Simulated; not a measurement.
# TlRh4: a trial structure relaxed, part 2 of 2

Aim: relax a trial structure of TlRh4 and see where it ends.

DFT PBE, scalar-relativistic, plane waves, PAW. The steps go on from the part before.

## (4) Spin check on a coarse mesh

input.yaml

```yaml
crystal:
  lattice:
    - [2.8979362692, 0.0, 0.0]
    - [-1.4489681346, 2.5096864277, 0.0]
    - [0.0, 0.0, 10.9359827549]
  atoms:
    - { symbol: Tl, position: [0.0, 0.0, 0.0] }
    - { symbol: Rh, position: [0.3333333333, 0.6666666667, 0.7855161057], spin: 1.0 }
    - { symbol: Rh, position: [0.3333333333, 0.6666666667, 0.4054109989], spin: 1.0 }
    - { symbol: Rh, position: [0.6666666667, 0.3333333333, 0.2144838943], spin: 1.0 }
    - { symbol: Rh, position: [0.6666666667, 0.3333333333, 0.5945890011], spin: 1.0 }
basis:
  ecutwfc: 420
kpoints:
  mp_grid: { grid: [6, 6, 2] }
hamiltonian:
  xc: pbe
scf:
  occupations: { method: gaussian, width: 0.1 }
  lower_state_search: "off"
output:
  forces: true
  stress: true
  eigenvalues: true
  populations: true
magnetization:
  spin_polarized: true
```

Started as:

```sh
> dft run input.yaml --threads 1 --pin off --max-ram 2560MiB --backend cpu --events-out ev --progress --plain --runs-dir out
```

The log of the run, shortened:

```text
[...]
SCF converged after 18 iterations
Magnetization: 1.3099 μB (41.1550 up, 39.8450 down)
Absolute magnetization: 1.3850 μB (∫|ρ↑−ρ↓|, with the PAW one-centre terms)
Spin contamination: 0.0089 ħ² per cell (⟨S²⟩ above its minimum at these occupations)
[...]
        0.000000       0.626130       0.000000
        0.000000       0.000000      -0.332916
  P = ⅓ Tr σ = 0.3064 GPa (3.064 kbar)
--- Band table (eV; the first three rows and the last of 28) ---
[...]
--- Löwdin populations: 5 sites ---
  site symbol       q [e]    m [muB]
     0     Tl     13.1401    -0.0122
     1     Rh     16.8654     0.1959
     2     Rh     16.8765     0.4731
     3     Rh     16.8654     0.1959
     4     Rh     16.8765     0.4731
  spilling = 0.004643 (of n_electrons = 81.000000)
```

Run time: 8.4 s. Hardware: 1 thread of Intel Xeon Platinum 8488C (Sapphire Rapids), shared host; peak memory 0.46 GiB.

Per atom:

| atom | moment in the atom's sphere (μB) | Löwdin electrons |
| --- | --- | --- |
| Tl1 | 0.00 | 13.14 |
| Rh2 | 0.19 | 16.87 |
| Rh3 | 0.47 | 16.88 |
| Rh4 | 0.19 | 16.87 |
| Rh5 | 0.47 | 16.88 |

The Löwdin counts miss 0.38 of the 81 electrons, which the atomic orbitals do not span, so they are no charges.

The same cell is solved with trial moments on Rh. The largest site moment that stays is 0.47 μB and the cell's total 1.31 μB. The workflow keeps spin only above 0.25 μB on a site, so spin is kept from here on.

## (5) Relaxation on the finer mesh

The end of the coarse run is made exact in the group found at a tolerance of 0.06 Å and reduced to its primitive cell.

input.yaml

```yaml
crystal:
  lattice:
    - [2.8979362692, 0.0, 0.0]
    - [-1.4489681346, 2.5096864277, 0.0]
    - [0.0, 0.0, 10.9359827549]
  atoms:
    - { symbol: Tl, position: [0.0, 0.0, 0.0] }
    - { symbol: Rh, position: [0.3333333333, 0.6666666667, 0.7855161057], spin: 0.21 }
    - { symbol: Rh, position: [0.3333333333, 0.6666666667, 0.4054109989], spin: 0.51 }
    - { symbol: Rh, position: [0.6666666667, 0.3333333333, 0.2144838943], spin: 0.21 }
    - { symbol: Rh, position: [0.6666666667, 0.3333333333, 0.5945890011], spin: 0.51 }
basis:
  ecutwfc: 420
kpoints:
  mp_grid: { grid: [12, 12, 4] }
hamiltonian:
  xc: pbe
scf:
  occupations: { method: gaussian, width: 0.1 }
output:
  forces: true
  stress: true
  eigenvalues: true
  populations: true
  write_density: true
  write_potential: true
  elf: true
  volumetric_format: npy
magnetization:
  spin_polarized: true
relax:
  adjacent_minimum: "off"
  f_tol: 0.01
  max_steps: 80
  cell: { stress_tol: 0.05 }
```

Started as:

```sh
> dft run input.yaml --threads 1 --pin off --max-ram 2560MiB --backend cpu --events-out ev --progress --plain --runs-dir out
```

The log of the run:

```text
Warning: RAYON_NUM_THREADS=1 ignored (pool sized by the plan → 1); use --threads N
[... 9 set-up lines as earlier in the session ...]
Crystal: 5 atoms, lattice volume = 79.536 Å³
Basis set: ecut = 420 eV, 1561 PW (Γ), exchange–correlation on 40×40×150 points (8 copies of the dense FFT grid, shifted against one another)
Bands: 50, of which v1, the nominal top of the filled ones, is band 41 counted from 1 (40 counted from 0)
[... 2 set-up lines as earlier in the session ...]
Magnetic group: BNS 164.85 (UNI 1315), of the structure as read, at distance tolerance 4.3e-5 Å
k-points: 69 of 576
[... 5 set-up lines as earlier in the session ...]
Initial density: superposition of atomic densities (chi_scale 0.1, normalization cell, long waves of neutral atoms (reshape's long-wave potential 2.09 eV rms, cloud 2.87 Å wide))
Starting moments: Σ|m| = 1.44 μB on 4 of 5 sites
[... 2 set-up lines as earlier in the session ...]
SCF iter   1: F=—  HF=-37058.999337 eV  |F-HF|=—  |Δ(HF+E_count)|=         —  Δρ=6.46e-2 (↑6.46e-2 ↓6.25e-2)  dr2=3.49e1  dr2_m=1.36e-2  M=1.101 μB ∫|m|=1.124 μB  β_m=0.30  ethr=3.10e-3  ⟨swp⟩=7.1  Hψ=24501  notcnv=0  defer=2
Mixer restart at iter 1: flushing history
preconditioner: auto → Kerker (q_TF=auto, 2.737 Å⁻¹)  [metal: Δε(μ)=0.001 eV  Ē_g=9.196 eV  σ=0.100 eV  W_gap=0.00  n_scr=26 (ndim 8)  ℏωp=29.1 eV  f_vac=0.000  D(μ)=6.54/eV (n_scr^D=78)]
spin=Collinear: Kerker preconditioning applied to the charge; magnetization (m = ρ↑ − ρ↓) channel mixes plain (no charge-response kernel on spin).
SCF iter   2: F=—  HF=-37055.982844 eV  |F-HF|=—  |Δ(HF+E_count)|=    3.02e0  Δρ=3.86e-2 (↑3.86e-2 ↓3.80e-2)  dr2=1.81e1  dr2_m=6.96e-3  M=1.108 μB ∫|m|=1.136 μB  β_m=0.52  ethr=3.10e-3  ⟨swp⟩=2.0  Hψ=11296  notcnv=0  defer=327
SCF iter   3: F=—  HF=-37054.184668 eV  |F-HF|=—  |Δ(HF+E_count)|=    1.80e0  Δρ=1.11e-2 (↑1.11e-2 ↓1.02e-2)  dr2=1.67e0  dr2_m=6.58e-4  M=1.101 μB ∫|m|=1.149 μB  β_m=0.76  ethr=3.10e-3  ⟨swp⟩=2.6  Hψ=13231  notcnv=0  defer=329
SCF iter   4: F=—  HF=-37054.144960 eV  |F-HF|=—  |Δ(HF+E_count)|=   3.97e-2  Δρ=2.10e-3 (↑1.97e-3 ↓2.10e-3)  dr2=5.70e-2  dr2_m=1.91e-4  M=1.081 μB ∫|m|=1.139 μB  β_m=0.85  ethr=2.06e-3  ⟨swp⟩=2.2  Hψ=8792  notcnv=0  defer=309
SCF iter   5: F=—  HF=-37054.142208 eV  |F-HF|=—  |Δ(HF+E_count)|=         —  Δρ=1.67e-3 (↑9.62e-4 ↓1.67e-3)  dr2=9.19e-3  dr2_m=3.07e-4  M=1.092 μB ∫|m|=1.151 μB  β_m=0.85  ethr=7.04e-5  ⟨swp⟩=1.0  Hψ=6916  notcnv=0  defer=320
SCF iter   6: F=—  HF=-37054.141858 eV  |F-HF|=—  |Δ(HF+E_count)|=   3.49e-4  Δρ=6.28e-4 (↑6.28e-4 ↓5.25e-4)  dr2=1.10e-3  dr2_m=7.44e-5  M=1.087 μB ∫|m|=1.146 μB  β_m=0.93  ethr=1.13e-5  ⟨swp⟩=2.0  Hψ=9088  notcnv=0  defer=320
SCF iter   7: F=—  HF=-37054.141908 eV  |F-HF|=—  |Δ(HF+E_count)|=   4.96e-5  Δρ=2.80e-4 (↑2.80e-4 ↓1.64e-4)  dr2=5.38e-4  dr2_m=1.90e-5  M=1.077 μB ∫|m|=1.137 μB  β_m=0.96  ethr=1.36e-6  ⟨swp⟩=2.2  Hψ=10811  notcnv=0  defer=320
SCF iter   8: F=—  HF=-37054.141952 eV  |F-HF|=—  |Δ(HF+E_count)|=   4.37e-5  Δρ=1.44e-4 (↑1.44e-4 ↓7.29e-5)  dr2=1.67e-4  dr2_m=4.33e-6  M=1.072 μB ∫|m|=1.131 μB  β_m=0.98  ethr=6.64e-7  ⟨swp⟩=1.0  Hψ=6902  notcnv=0  defer=320
SCF iter   9: F=—  HF=-37054.141940 eV  |F-HF|=—  |Δ(HF+E_count)|=   1.17e-5  Δρ=8.35e-5 (↑6.75e-5 ↓8.35e-5)  dr2=4.39e-5  dr2_m=2.51e-7  M=1.069 μB ∫|m|=1.128 μB  β_m=0.94  ethr=2.06e-7  ⟨swp⟩=1.5  Hψ=7018  notcnv=0  defer=320
SCF iter  10: F=—  HF=-37054.141944 eV  |F-HF|=—  |Δ(HF+E_count)|=   3.82e-6  Δρ=3.42e-5 (↑2.06e-5 ↓3.42e-5)  dr2=3.88e-6  dr2_m=3.01e-7  M=1.068 μB ∫|m|=1.127 μB  β_m=0.97  ethr=5.42e-8  ⟨swp⟩=1.2  Hψ=6936  notcnv=0  defer=320
SCF iter  11: F=—  HF=-37054.141944 eV  |F-HF|=—  |Δ(HF+E_count)|=   1.59e-7  Δρ=1.32e-5 (↑1.32e-5 ↓1.23e-5)  dr2=1.12e-6  dr2_m=5.55e-8  M=1.066 μB ∫|m|=1.124 μB  β_m=0.99  ethr=4.79e-9  ⟨swp⟩=1.5  Hψ=7622  notcnv=0  defer=320
SCF iter  12: F=—  HF=-37054.141944 eV  |F-HF|=—  |Δ(HF+E_count)|=   3.53e-8  Δρ=5.13e-6 (↑3.75e-6 ↓5.13e-6)  dr2=1.42e-7  dr2_m=2.36e-9  M=1.064 μB ∫|m|=1.123 μB  β_m=0.99  ethr=1.39e-9  ⟨swp⟩=1.7  Hψ=7858  notcnv=0  defer=320
SCF iter  13: F=—  HF=-37054.141944 eV  |F-HF|=—  |Δ(HF+E_count)|=   2.98e-9  Δρ=1.78e-6 (↑1.37e-6 ↓1.78e-6)  dr2=9.23e-9  dr2_m=4.32e-10  M=1.064 μB ∫|m|=1.123 μB  β_m=1.00  ethr=1.76e-10  ⟨swp⟩=1.0  Hψ=6903  notcnv=0  defer=320
SCF iter  14: F=-37054.141944 eV  HF=-37054.141944 eV  |F-HF|=1.26e-9  |Δ(HF+E_count)|=  3.35e-10  Δρ=6.18e-7 (↑6.18e-7 ↓5.43e-7)  dr2=1.49e-9  dr2_m=6.85e-12  M=1.064 μB ∫|m|=1.123 μB  ethr=1.14e-11  ⟨swp⟩=11.1  Hψ=40474  notcnv=0
SCF 1 converged in 14 iterations: F = -37054.141944 eV  dr2 = 1.49e-9
relax step   1: F+E_penalty+E_count = -37054.14194381 eV  Δ(F+E_penalty+E_count) = +0.000e0 eV  max|allowed force component| = 1.290e-1 eV/Å  Δτ_max = 0.0000 Å  P = +0.381 GPa  Ω = 79.536 Å³  (14 SCF iters, dr2 threshold 1.00e-7 eV, accepted)
[... 21 lines left out ...]
relax step   2: F+E_penalty+E_count = -37054.14281954 eV  Δ(F+E_penalty+E_count) = -8.757e-4 eV  max|allowed force component| = 1.600e-2 eV/Å  Δτ_max = 0.0172 Å  P = -0.667 GPa  Ω = 80.126 Å³  energy of the carried Pulay correction = -3.455e-4 eV  (14 SCF iters, dr2 threshold 5.00e-7 eV, accepted)
[... 14 lines left out ...]
relax step   3: F+E_penalty+E_count = -37054.14388401 eV  Δ(F+E_penalty+E_count) = -1.064e-3 eV  max|allowed force component| = 1.021e-2 eV/Å  Δτ_max = 0.0046 Å  P = +0.083 GPa  Ω = 79.751 Å³  energy of the carried Pulay correction = -1.258e-4 eV  (10 SCF iters, dr2 threshold 5.00e-7 eV, accepted)
[... 15 lines left out ...]
relax step   4: F+E_penalty+E_count = -37054.14389165 eV  Δ(F+E_penalty+E_count) = -7.633e-6 eV  max|allowed force component| = 1.829e-3 eV/Å  Δτ_max = 0.0012 Å  P = +0.003 GPa  Ω = 79.780 Å³  energy of the carried Pulay correction = -1.430e-4 eV  (11 SCF iters, dr2 threshold 2.34e-8 eV, accepted)
[... 12 lines left out ...]
relax step   5: F+E_penalty+E_count = -37054.14405988 eV  Δ(F+E_penalty+E_count) = -1.682e-4 eV  max|allowed force component| = 1.835e-3 eV/Å  Δτ_max = 0.0000 Å  P = +0.002 GPa  Ω = 79.780 Å³  stress off target by 2.13e-3 GPa  SCF on the basis re-selected at this cell (its energy is not comparable with the rows above)  (9 SCF iters)
basis re-selected at this cell: Δ(F+E_penalty+E_count) = -1.682e-4 eV, ΔP = -0.001 GPa vs the last step (what re-selecting the basis moved, of the pressure what is left beyond the Pulay correction that the steps carried, after the strain that the cell walked since its last selection, with what the two solves' SCF thresholds leave and, on support functions, any second-order correction that the steps lacked; it is no measure of the basis error at this ecutwfc). This SCF's stress stands 2.13e-3 GPa from its target on what of the cell is left free (relax.cell.stress_tol is 5.00e-2 GPa) and its largest allowed force component is 1.84e-3 eV/Å (relax.f_tol is 1.00e-2 eV/Å): within both
an SCF from ferrimagnetic starting moments (0.00, 0.21, -0.51, 0.21, 0.51 Bohr magnetons, atom by atom) was not made, so that it is not known whether that order lies lower: the deck asks for what bars it, or types moments that do (magnetization.spin_polarized, in the input reference, names some of the keys), or the run goes by scf.lower_state_search: light, the default, which as a rule tries one only behind a close that has lost an order of both signs, or on which an open d or half-filled 4f shell of a PAW file has lost a moment that was set nearer to Hund's than to what is left; or, under a Hubbard U, one that names an f shell that the input leaves bare beside given moments, or a larger moment for a shell of low spin that is given one. standard, with a start from the atoms, tries one behind each close (in a relaxation, ahead of its steps or at their end). To set out from that order, type those moments (crystal.atoms[].spin; where shells were raised to Hund's moment, beside crystal.symmetry.detect: false) under scf.lower_state_search: light. The bands of the close that named these starting moments, or of the one ahead of a search that led to it (under cold or Methfessel-Paxton smearing those of the Gaussian ahead of it) read a cost of +16.09 meV for the turn to them, carried on from a small turn (+16.09 by the pairs of d shells alone)
SCF converged after 9 iterations
Magnetization: 1.1370 μB (41.0685 up, 39.9315 down)
Absolute magnetization: 1.2001 μB (∫|ρ↑−ρ↓|, with the PAW one-centre terms)
Spin contamination: 0.0098 ħ² per cell (⟨S²⟩ above its minimum at these occupations)
Per-site moments (μB) at R_I (Å): [(-0.0029236209507976256, 1.1939427758712156), (0.1980680955024255, 1.0998232592400232), (0.37173464362965897, 1.099823259240024), (0.19806809550242577, 1.099823259240024), (0.3717346436296585, 1.0998232592400232)]
Free energy (F): -37054.144060 eV
Harris-Foulkes:  -37054.144060 eV  (|F-HF|=4.37e-11)
Internal energy: -37054.101918 eV  (E = F + TS)
E sigma→0 (E₀):  -37054.122989 eV
Entropy (-TS):   -0.042142 eV (-8.428 meV/atom)
Fermi energy:    19.191266 eV
--- Per-component energies (eV) ---
  E_band       = -420.611576
  E_kinetic    = 2628.332400
  E_local      = -8394.736176  (includes V_loc(G=0)·N_el)
  E_nonlocal   = 1740.077949
  E_hartree    = 3112.197834
  E_xc         = -1115.730298
  E_vxc        = -1253.279245  (∫ρ·V_xc dr)
  E_paw        = -24517.180560  (= ΣΔE_a)
  E_vpaw       = -1365.405194  (= ΣTr[D̂ρ^β])
  E_aug_tail   = 0.003466  (compensation charges beyond the density's cutoff)
  E_ewald      = -10507.066533
  E_smearing   = -0.042142  (= −TS)
  E_closure    = 0.000000  (closes the sum)
  Σ components = -37054.144060   (vs F -37054.144060, Δ=0.00e0)
--- Forces (eV/Å), atoms counted from 1 ---
  atom   1  Tl     0.00000000     0.00000000     0.00000000
  atom   2  Rh     0.00000000     0.00000000    -0.00008413
  atom   3  Rh    -0.00000000    -0.00000000    -0.00183513
  atom   4  Rh     0.00000000    -0.00000000     0.00008413
  atom   5  Rh     0.00000000     0.00000000     0.00183513
  max |Σ_I F_I| component: 2.31e-18 eV/Å
--- Stress (GPa, compression-positive) ---
        0.002129       0.000000       0.000000
        0.000000       0.002129      -0.000000
        0.000000      -0.000000       0.001939
  P = ⅓ Tr σ = 0.0021 GPa (0.021 kbar)
--- Band table (eV; the first three rows and the last of 138) ---
  k-point 0 ↑: bands = ["-59.6300", "-59.5697", "-59.1786", "-59.1782", "-27.8255", "-27.5203", "-27.3167", "-27.3167", "-27.2457", "-27.2457", "-27.0912", "-27.0527", "-26.9192", "-26.9192", "-26.9184", "-26.9184", "5.7097", "6.5781", "6.5781", "7.6504", "7.6504", "8.2402", "12.5584", "12.9004", "13.7967", "14.4729", "16.0159", "16.1182", "16.1182", "16.1892", "16.1892", "16.7474", "16.7474", "16.8372", "16.8372", "17.0291", "17.5599", "17.5599", "17.6992", "18.3192", "18.3192", "18.9146", "19.0017", "19.0017", "19.1842", "19.1842", "25.2592", "28.8325", "31.4026", "33.7578"]
[... 3 lines left out ...]
--- Relaxed structure (4 steps of the walk, 4 accepted, 1 SCFs on fresh bases) ---
  F+E_penalty+E_count = -37054.14405988 eV   max|allowed force component| = 1.835e-3 eV/Å   (the final SCF, on the basis selected at the relaxed cell)
  cell:  # Å, volume = 79.7800 Å³
    - [2.899903273401331, -6.921592187156261e-34, 7.660176184062711e-19]
    - [-1.4499516367006655, 2.5113899032832028, -3.83008809203132e-19]
    - [2.8907314332044505e-18, 2.0855274961774725e-32, 10.954597237614115]
  atoms:
    - { symbol: Tl, position: [1.0224677156591146e-34, 7.194362223676494e-36, 9.914080853864864e-21] }
    - { symbol: Rh, position: [0.33333333333333337, 0.6666666666666667, 0.7844716703484623] }
    - { symbol: Rh, position: [0.33333333333333337, 0.6666666666666667, 0.4049477274607443] }
    - { symbol: Rh, position: [0.6666666666666667, 0.33333333333333337, 0.21552832965153734] }
    - { symbol: Rh, position: [0.6666666666666667, 0.33333333333333337, 0.5950522725392555] }
--- Löwdin populations: 5 sites ---
  site symbol       q [e]    m [muB]
     0     Tl     13.1556    -0.0103
     1     Rh     16.8547     0.2012
     2     Rh     16.8759     0.3791
     3     Rh     16.8547     0.2012
     4     Rh     16.8759     0.3791
  spilling = 0.004731 (of n_electrons = 81.000000)
```

It took 2.4 min on 1 thread of Intel Xeon Platinum 8488C (Sapphire Rapids), shared host; peak memory 0.72 GiB.

Relaxation path:

```
step  E - E(step 1) (eV/cell)  largest force component (eV/Å)  pressure (GPa)  volume (Å³)
   1                   0.0000                          0.1290            0.38        79.54
   2                  -0.0009                          0.0160           -0.67        80.13
   3                  -0.0019                          0.0102            0.08        79.75
   4                  -0.0019                          0.0018            0.00        79.78
   5                  -0.0021                          0.0018            0.00        79.78
```

Step 1 is the start. Step 5 repeats the geometry before it on a plane-wave basis chosen anew for that cell, so its energy need not be comparable with the rows above.

|  | before | after | change |
| --- | --- | --- | --- |
| a (Å) | 2.898 | 2.900 | +0.1 % |
| b (Å) | 2.898 | 2.900 | +0.1 % |
| c (Å) | 10.936 | 10.955 | +0.2 % |
| volume (Å³/atom) | 15.91 | 15.96 | +0.3 % |
| shortest distance (Å) | 2.661 | 2.666 | +0.2 % |
| space group (0.01 Å) | P-3m1 | P-3m1 | same |

Forces and stress were held to the start's 12 operations: a distortion of lower symmetry was not tested.

Site by site:

| atom | moment in the atom's sphere (μB) | Löwdin electrons |
| --- | --- | --- |
| Tl1 | 0.00 | 13.16 |
| Rh2 | 0.20 | 16.85 |
| Rh3 | 0.37 | 16.88 |
| Rh4 | 0.20 | 16.85 |
| Rh5 | 0.37 | 16.88 |

The Löwdin counts miss 0.38 of the 81 electrons, which the atomic orbitals do not span, so they are no charges.

Density in a lattice plane of the grid's cell (edges 2.90 and 10.95 Å, at 0.333 of the third edge), which holds Rh.

Values in e/Å³, 12 rows by 6 columns:
```
 0.27  0.35  0.27  0.16  0.12  0.16
 0.44  0.65  0.44  0.21  0.15  0.21
 0.57  0.96  0.57  0.28  0.22  0.28
 0.33  0.23  0.33  1.12  2.30  1.11
 0.73  0.27  0.73  7.10 14.16  7.08
 0.29  0.26  0.29  0.45  0.65  0.45
 0.73  1.39  0.73  0.29  0.20  0.29
 0.33  0.38  0.33  0.30  0.30  0.30
 0.57  0.25  0.57  4.76  9.72  4.74
 0.44  0.22  0.44  3.01  6.31  3.00
 0.27  0.32  0.27  0.23  0.23  0.23
 0.79  1.26  0.79  0.30  0.19  0.30
```
Columns run along the first of these edges and rows up along the second, over one cell in 6 and 12 even steps from the bottom left corner. Atoms in the plane (fractional): Rh at (0.67, 0.22), Rh at (0.67, 0.60).

ELF in the same plane.

Values, 12 rows by 6 columns:
```
0.26 0.27 0.26 0.19 0.13 0.19
0.22 0.24 0.22 0.21 0.20 0.21
0.24 0.35 0.24 0.23 0.27 0.23
0.22 0.23 0.22 0.33 0.48 0.33
0.29 0.24 0.29 0.71 0.78 0.71
0.25 0.21 0.25 0.24 0.26 0.24
0.29 0.41 0.29 0.21 0.23 0.21
0.22 0.19 0.22 0.24 0.21 0.24
0.24 0.24 0.24 0.64 0.75 0.64
0.22 0.23 0.22 0.55 0.69 0.55
0.26 0.27 0.26 0.25 0.25 0.25
0.36 0.38 0.36 0.23 0.18 0.24
```
Columns run along the first of these edges and rows up along the second, over one cell in 6 and 12 even steps from the bottom left corner. Atoms in the plane (fractional): Rh at (0.67, 0.22), Rh at (0.67, 0.60).

Both are smooth fields of the valence electrons: close to the nuclei they are not physical.

Spin density (up less down) in a lattice plane of the grid's cell (edges 2.90 and 10.95 Å, at 0.333 of the third edge), which holds Rh.

Ten even steps from '0' (0.00 e/Å³) to '9' (0.30 e/Å³):
```
000000
000000
000000
000000
000000
000000
000252
101696
000272
000000
010000
111000
000000
000000
000222
000242
000101
000000
000000
000000
```
Columns run along the first of these edges and rows up along the second, over one cell in 6 and 20 even steps from the bottom left corner. Atoms in the plane (fractional): Rh at (0.67, 0.22), Rh at (0.67, 0.60).

## (6) Results

The summary covers parts 1 to 2. Changes of volume or cell count from the first structure of part 1.

| quantity | value |
| --- | --- |
| symmetry at the end (tolerance 0.05 Å) | space group P-3m1 (No. 164) |
| conventional cell | a = 2.900 Å, b = 2.900 Å, c = 10.955 Å, α = 90.00°, β = 90.00°, γ = 120.00° |
| volume | 15.96 Å³/atom |
| energy over the elements | +0.32 eV/atom |
| gap on the mesh | none (metal) |
| total moment | 1.14 μB/cell |

The space group P-3m1 (No. 164) is kept, and the volume per atom grows by 3.0 % from the first guess. With a positive formation energy it can't be a ground state. No finished test with a distortion of lower symmetry is shown, so the end may be a saddle point. The runs treat Tl without spin-orbit coupling. Where forces pass 15 eV/Å atoms stand far too close, the PAW spheres overlap strongly and those numbers are rough. Other magnetic orders were not searched.
